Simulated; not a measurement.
# AlGeH₂ (sextet): correlated methods under varied settings

Aim: run AlGeH₂ (sextet) at one geometry under a spread of methods and options, and see what each costs and gives.

Method: the settings change from run to run; program: unnamed code, Gaussian basis.

23 further runs of the same task are left out: 2 for a known fault of the program, 9 that didn't finish, 12 set aside as unsound or not needed.

## 1. What is computed

The geometry is a PBE0/def2-TZVP stationary point (not a proven minimum) of the parent state, kept for this charge and spin. No spin-orbit coupling is included. The filled d shell of Ge may be among the frozen orbitals whatever the setting's name suggests; the logs give the count.

4 atoms, charge 0, spin multiplicity 6.

Atoms are counted from 1 here; the program's logs count them from 0.

Bond lengths: Ge1–Al2 2.591 Å, Ge1–H3 1.715 Å, Al2–H3 1.819 Å, Al2–H4 1.618 Å. Angles: Al2–Ge1–H3 44.4°, Ge1–Al2–H3 41.3°, Ge1–Al2–H4 102.7°, H3–Al2–H4 144.0°, Ge1–H3–Al2 94.3°.

Geometry (Å):

```xyz
4

Ge    0.0000   -0.0294    0.7286
Al    0.0000    0.0884   -1.8598
H     0.0000    1.2259   -0.4404
H     0.0000   -1.4716   -2.2874
```

## 2. CASCI(5,8)/STO-3G

Input file in.yaml:

```yaml
crystal:
  periodic: [false, false, false]
  atoms:
    - {symbol: Ge, position_ang: [0.000000, -0.029427, 0.728639]}
    - {symbol: Al, position_ang: [0.000000, 0.088406, -1.859750]}
    - {symbol: H, position_ang: [0.000000, 1.225864, -0.440379]}
    - {symbol: H, position_ang: [0.000000, -1.471647, -2.287408]}
basis:
  gaussian: {orbitals: STO-3G}
magnetization: {spin_polarized: false, initial_magnetization: 5}
correlation: {active_space: {window: {electrons: 5, orbitals: 8}, fixed_orbitals: true}}
scf: {lower_state_search: full}
```

Launch:

```
$ dft run in.yaml --threads 1 --pin off --events-out ev --progress --plain --max-ram 2393MiB
```

The log of the run:

```text
Functional definition: HF
  name "HF"
  cite "Fock, Z. Phys. 61, 126 (1930) doi:10.1007/BF01340294"
  parent pbe
  exchange = exact_x
  correlation = 0
291 factors; integrals over basis functions are off by at most 6.4e-5 eV
mean field evaluation 1: about -62352.7781 eV, gradient 8.7e0 eV
mean field evaluation 2: about -62352.8190 eV, gradient 8.7e0 eV
mean field evaluation 4: about -62354.4551 eV, gradient 8.6e0 eV
mean field evaluation 8: about -62355.5804 eV, gradient 1.1e-1 eV
mean field evaluation 16: about -62352.7781 eV, gradient 8.7e0 eV
mean field evaluation 32: about -62332.3783 eV, gradient 5.3e1 eV
mean field evaluation 64: about -62355.5729 eV, gradient 2.3e-6 eV
mean field evaluation 96: about -62353.6652 eV, gradient 9.6e0 eV
mean field -62355.57294227 eV, -2291.5250395030 hartree, gradient 2.2e-6 eV, S^2 8.750000; 8 other end points of the search recorded, 0 dependent functions left out
reference -62355.57294227 eV, -2291.5250395030 hartree; 26, 21 occupied and 3, 8 virtual orbitals, 291 factors
state -62355.59826620 eV, -2291.5259701402 hartree
Total energy: -62355.59826620 eV, -2291.5259701402 hartree
```

Wall time 0.66 s (1 thread of Arm Neoverse V1, shared host).

From the report: 26 determinants; active occupations 1.00, 1.00, 1.00, 1.00, 1.00, 0.00, 0.00, 0.00.

## 3. CCSD/6-31G*

Changes to in.yaml since step 2:

```diff
@@ -8,5 +8,5 @@
 basis:
-  gaussian: {orbitals: STO-3G}
+  gaussian: {orbitals: "6-31G*"}
 magnetization: {spin_polarized: false, initial_magnetization: 5}
-correlation: {active_space: {window: {electrons: 5, orbitals: 8}, fixed_orbitals: true}}
-scf: {lower_state_search: full}
+hamiltonian: {xc: {name: PBE0}}
+correlation: {method: ccsd, electrons: valence}
```

Same command.

The log of the run, shortened:

```text
Functional definition: PBE0
  name "PBE0"
  cite "Adamo & Barone, J. Chem. Phys. 110, 6158 (1999) doi:10.1063/1.478522"
  cite "Perdew, Burke & Ernzerhof, Phys. Rev. Lett. 77, 3865 (1996) doi:10.1103/PhysRevLett.77.3865"
  parent pbe
[...]
539 factors; integrals over basis functions are off by at most 9.8e-4 eV
[...]
mean field -63121.27487687 eV, -2319.6640665880 hartree, gradient 7.7e-6 eV, S^2 8.750000; 6 other end points of the search recorded, 0 dependent functions left out
[...]
14 core orbitals not correlated: weight in the atoms' cores, before any rotation towards them, 1.000 or more for the frozen orbitals, at most 0.000 for the correlated occupied ones
reference -63072.57932846 eV, -2317.8745381912 hartree; 12, 7 occupied and 32, 37 virtual orbitals, 539 factors
second order -7.51803822 eV of doubles, -0.44397128 eV of singles
cycle   1  -7.54245197 eV  change    4.2e-1 eV  update   8.2e-2
[...]
cycle  13  -7.92489456 eV  change   -1.4e-5 eV  update   9.0e-6
Total energy: -63080.50422302 eV, -2318.1657726945 hartree
```

Run time: 9 s. Hardware: 1 thread of Arm Neoverse V1, shared host.

From the report: correlation -7.9249 eV; T1 0.029; largest double amplitude 0.05. The orbitals are Kohn-Sham ones, so correlation energy and T1 don't compare with those on Hartree-Fock orbitals.

## 4. HF/cc-pVDZ

Changes to in.yaml since step 3:

```diff
@@ -8,5 +8,6 @@
 basis:
-  gaussian: {orbitals: "6-31G*"}
-magnetization: {spin_polarized: false, initial_magnetization: 5}
-hamiltonian: {xc: {name: PBE0}}
-correlation: {method: ccsd, electrons: valence}
+  gaussian: {orbitals: cc-pVDZ, fitting: {mean_field: def2-universal-jkfit}}
+magnetization: {spin_polarized: true, initial_magnetization: 5}
+hamiltonian: {xc: hf}
+accuracy: high
+output: {forces: true, orbitals: {seedname: orbitals}}
```

The command is unchanged.

The log of the run, shortened:

```text
Functional definition: HF
  name "HF"
  cite "Fock, Z. Phys. 61, 126 (1930) doi:10.1007/BF01340294"
  parent pbe
[...]
430 factors; integrals over basis functions are off by at most 4.2e-1 eV
[...]
mean field -63080.85322435 eV, -2318.1785982568 hartree, gradient 2.1e-8 eV, S^2 8.756706; 4 other end points of the search recorded, 0 dependent functions left out
[...]
reference -63080.85322435 eV, -2318.1785982568 hartree; 26, 21 occupied and 29, 34 virtual orbitals, 430 factors
Total energy: -63080.85322435 eV, -2318.1785982568 hartree
Atom 0 at     0.000000    -0.029427     0.728639 Å, force    -0.000000     1.388719     0.268721 eV/Å
Atom 1 at     0.000000     0.088406    -1.859750 Å, force     0.000000    -0.709277    -3.097846 eV/Å
Atom 2 at     0.000000     1.225864    -0.440379 Å, force    -0.000000    -0.907304     2.466922 eV/Å
Atom 3 at     0.000000    -1.471647    -2.287408 Å, force     0.000000     0.227861     0.362204 eV/Å
Dipole moment:     0.000000     0.102540     0.880758 e Å
```

Run time: 2 s. Hardware: 1 thread of Arm Neoverse V1, shared host.

From the report: ⟨S²⟩ of the determinant 8.757 (pure sextet: 8.75).

## 5. CCSDT(Q) on UHF/STO-3G

Changes to in.yaml since step 4:

```diff
@@ -8,6 +8,4 @@
 basis:
-  gaussian: {orbitals: cc-pVDZ, fitting: {mean_field: def2-universal-jkfit}}
+  gaussian: {orbitals: STO-3G, point_charges: [{charge: -0.50, position_ang: [4.969, 0.608, 0.696]}]}
 magnetization: {spin_polarized: true, initial_magnetization: 5}
-hamiltonian: {xc: hf}
-accuracy: high
-output: {forces: true, orbitals: {seedname: orbitals}}
+correlation: {method: ccsdt_q, electrons: valence, diis_vectors: 2}
```

Same command.

The log of the run:

```text
Functional definition: HF
  name "HF"
  cite "Fock, Z. Phys. 61, 126 (1930) doi:10.1007/BF01340294"
  parent pbe
  exchange = exact_x
  correlation = 0
400 factors; integrals over basis functions are off by at most 3.5e-8 eV
mean field evaluation 1: about -62352.4253 eV, gradient 9.6e0 eV
mean field evaluation 2: about -62352.4692 eV, gradient 9.6e0 eV
mean field evaluation 4: about -62354.3429 eV, gradient 1.9e0 eV
mean field evaluation 8: about -62354.5090 eV, gradient 5.4e-2 eV
mean field evaluation 16: about -62354.0132 eV, gradient 3.6e0 eV
mean field evaluation 32: about -62354.5084 eV, gradient 5.0e-3 eV
mean field evaluation 64: about -62355.6605 eV, gradient 5.4e-1 eV
mean field evaluation 96: about -62354.5084 eV, gradient 4.2e-3 eV
mean field evaluation 128: about -62353.5132 eV, gradient 2.4e-1 eV
mean field evaluation 160: about -62353.5001 eV, gradient 3.0e-1 eV
mean field evaluation 192: about -62353.5039 eV, gradient 1.9e-1 eV
mean field evaluation 224: about -62351.5235 eV, gradient 1.4e0 eV
mean field evaluation 256: about -62354.5088 eV, gradient 1.2e-1 eV
mean field -62355.66105519 eV, -2291.5282775931 hartree, gradient 2.5e-6 eV, S^2 8.757589; 10 other end points of the search recorded, 0 dependent functions left out
determinant -62355.66105519 eV, -2291.5282775931 hartree, with singles and doubles -62357.04071221 eV, -2291.5789790535 hartree
determinant -62354.50844250 eV, -2291.4859198581 hartree, with singles and doubles -62355.61489311 eV, -2291.5265811681 hartree
determinant -62354.50821472 eV, -2291.4859114873 hartree, with singles and doubles -62355.61356968 eV, -2291.5265325330 hartree
14 core orbitals not correlated: weight in the atoms' cores, before any rotation towards them, 0.999 or more for the frozen orbitals, at most 0.000 for the correlated occupied ones
reference -62355.66105519 eV, -2291.5282775931 hartree; 12, 7 occupied and 3, 8 virtual orbitals, 400 factors
second order -0.82913514 eV of doubles, -0.00000000 eV of singles
cycle   1  -1.13292214 eV  change   -3.0e-1 eV  update   5.9e-2
cycle   2  -1.36980132 eV  change   -2.4e-1 eV  update   3.1e-2
cycle   3  -1.38927758 eV  change   -1.9e-2 eV  update   1.1e-2
cycle   4  -1.39947469 eV  change   -1.0e-2 eV  update   6.9e-3
cycle   5  -1.40300720 eV  change   -3.5e-3 eV  update   5.4e-3
cycle   6  -1.40255527 eV  change    4.5e-4 eV  update   2.6e-3
cycle   7  -1.40200669 eV  change    5.5e-4 eV  update   1.9e-3
cycle   8  -1.40140405 eV  change    6.0e-4 eV  update   1.9e-3
cycle   9  -1.40108329 eV  change    3.2e-4 eV  update   1.2e-3
cycle  10  -1.40083627 eV  change    2.5e-4 eV  update   9.5e-4
cycle  11  -1.40068321 eV  change    1.5e-4 eV  update   9.5e-4
cycle  12  -1.40060349 eV  change    8.0e-5 eV  update   5.2e-4
cycle  13  -1.40057909 eV  change    2.4e-5 eV  update   4.4e-4
cycle  14  -1.40055121 eV  change    2.8e-5 eV  update   3.8e-4
cycle  15  -1.40052776 eV  change    2.3e-5 eV  update   3.8e-4
cycle  16  -1.40050938 eV  change    1.8e-5 eV  update   2.4e-4
cycle  17  -1.40049473 eV  change    1.5e-5 eV  update   1.4e-4
cycle  18  -1.40047976 eV  change    1.5e-5 eV  update   1.2e-4
cycle  19  -1.40047435 eV  change    5.4e-6 eV  update   1.4e-4
cycle  20  -1.40046493 eV  change    9.4e-6 eV  update   1.3e-4
cycle  21  -1.40046116 eV  change    3.8e-6 eV  update   6.9e-5
cycle  22  -1.40045728 eV  change    3.9e-6 eV  update   5.3e-5
cycle  23  -1.40045394 eV  change    3.3e-6 eV  update   5.3e-5
cycle  24  -1.40045296 eV  change    9.9e-7 eV  update   6.5e-5
cycle  25  -1.40045080 eV  change    2.2e-6 eV  update   4.6e-5
cycle  26  -1.40045049 eV  change    3.1e-7 eV  update   3.2e-5
cycle  27  -1.40044969 eV  change    8.1e-7 eV  update   2.6e-5
cycle  28  -1.40044924 eV  change    4.5e-7 eV  update   3.7e-5
cycle  29  -1.40044905 eV  change    1.9e-7 eV  update   3.2e-5
cycle  30  -1.40044882 eV  change    2.3e-7 eV  update   2.1e-5
cycle  31  -1.40044870 eV  change    1.2e-7 eV  update   1.7e-5
cycle  32  -1.40044879 eV  change   -9.1e-8 eV  update   2.0e-5
cycle  33  -1.40044863 eV  change    1.5e-7 eV  update   2.1e-5
cycle  34  -1.40044874 eV  change   -1.1e-7 eV  update   1.4e-5
cycle  35  -1.40044871 eV  change    3.6e-8 eV  update   1.1e-5
cycle  36  -1.40044868 eV  change    2.1e-8 eV  update   1.0e-5
cycle  37  -1.40044875 eV  change   -6.9e-8 eV  update   1.3e-5
cycle  38  -1.40044870 eV  change    5.5e-8 eV  update   1.0e-5
cycle  39  -1.40044875 eV  change   -4.9e-8 eV  update   7.8e-6
cycle  40  -1.40044877 eV  change   -2.6e-8 eV  update   5.9e-6
cycle  41  -1.40044876 eV  change    1.0e-8 eV  update   7.9e-6
cycle  42  -1.40044881 eV  change   -4.9e-8 eV  update   7.1e-6
cycle  43  -1.40044879 eV  change    2.3e-8 eV  update   5.5e-6
cycle  44  -1.40044881 eV  change   -1.9e-8 eV  update   4.2e-6
cycle  45  -1.40044883 eV  change   -1.9e-8 eV  update   4.7e-6
cycle  46  -1.40044881 eV  change    1.6e-8 eV  update   4.8e-6
cycle  47  -1.40044883 eV  change   -1.5e-8 eV  update   3.7e-6
cycle  48  -1.40044882 eV  change    6.6e-9 eV  update   3.0e-6
cycle  49  -1.40044883 eV  change   -1.0e-8 eV  update   2.5e-6
cycle  50  -1.40044885 eV  change   -1.7e-8 eV  update   3.1e-6
cycle  51  -1.40044885 eV  change   4.0e-10 eV  update   2.6e-6
cycle  52  -1.40044885 eV  change    1.1e-9 eV  update   2.1e-6
perturbative correction -0.00034401 eV, -0.0000126423 hartree
Total energy: -62357.06184805 eV, -2291.5797557813 hartree
```

Run time: 4.5 s. Hardware: 1 thread of Arm Neoverse V1, shared host.

From the report: ⟨S²⟩ of the determinant 8.758 (pure sextet: 8.75); correlation -1.4008 eV; T1 0.012; largest double amplitude 0.07.

(Continued in part 2 of 2.)
